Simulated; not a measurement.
Crystal: YbInCu4.

```
Yb In Cu
1.0
     0.00000    3.57875    3.57875
     3.57875    0.00000    3.57875
     3.57875    3.57875    0.00000
Yb In Cu
1 1 4
Direct
  0.75000 0.75000 0.75000
  0.00000 0.00000 0.00000
  0.87620 0.37460 0.37460
  0.37460 0.37460 0.37460
  0.37460 0.37460 0.87620
  0.37460 0.87620 0.37460
```

| Item | Value |
| --- | --- |
| Program | unnamed code |
| Task | relaxation of cell and atoms |
| Functional | PBEsol |
| Potentials or basis | built-in PAW |
| Cutoff | 420 eV (not typed: the program's choice for these potentials) |
| k mesh | 7 × 7 × 7 |
| Occupations | fermi-dirac, width 0.05 eV |
| Spin | collinear spin, ferromagnetic start |
| Starting moments | [1.0, 0.0, 0.6, 0.6, 0.6, 0.6] μB |

At the start: volume 15.28 Å³/atom.

How do energy, volume and symmetry change on relaxing?

It ends after 4 steps and the volume is 14.96 Å³/atom (-2.1 %); space group F-43m (No. 216, to 0.05 Å); moment 0.00 μB per cell.

The path:
| step | energy change (eV) | largest force (eV/Å) | volume (Å³) |
| --- | --- | --- | --- |
| 1 | 0.0000 | 0.0136 | 91.67 |
| 2 | -0.0139 | 0.0135 | 89.89 |
| 3 | -0.0140 | 0.0075 | 89.79 |
| 4 | -0.0131 | 0.0075 | 89.79 |

Final structure:
```yaml
crystal:
  lattice:
    - [0.00000, 3.55411, 3.55411]
    - [3.55411, 0.00000, 3.55411]
    - [3.55411, 3.55411, 0.00000]
  atoms:
    - { symbol: Yb, position: [0.75000, 0.75000, 0.75000] }
    - { symbol: In, position: [0.00000, 0.00000, 0.00000] }
    - { symbol: Cu, position: [0.87628, 0.37457, 0.37457] }
    - { symbol: Cu, position: [0.37457, 0.37457, 0.37457] }
    - { symbol: Cu, position: [0.37457, 0.37457, 0.87628] }
    - { symbol: Cu, position: [0.37457, 0.87628, 0.37457] }
```

Caveat: the plane-wave basis is chosen anew once the cell has moved, so the energies of steps on either side of that aren't comparable; without U or exact exchange the f levels are misplaced, which can close gaps and shift moments and volumes; the PAW data sets come from PBE, with cores solved anew for the run's functional, which leaves a small shift of forces and pressure; the starting moments weren't kept.

Cost: a run of the PBEsol cell relaxation behind this (6 atoms in its input) took 1.8 min on one thread of Intel Xeon at 2.3 GHz, with a peak memory of 0.57 GiB. Command: `dft run input.yaml --threads 1 --pin off --max-ram 3584MiB --backend cpu --events-out ev --progress --plain --runs-dir out`. The host was shared, so the time is rough. The program was a development build.
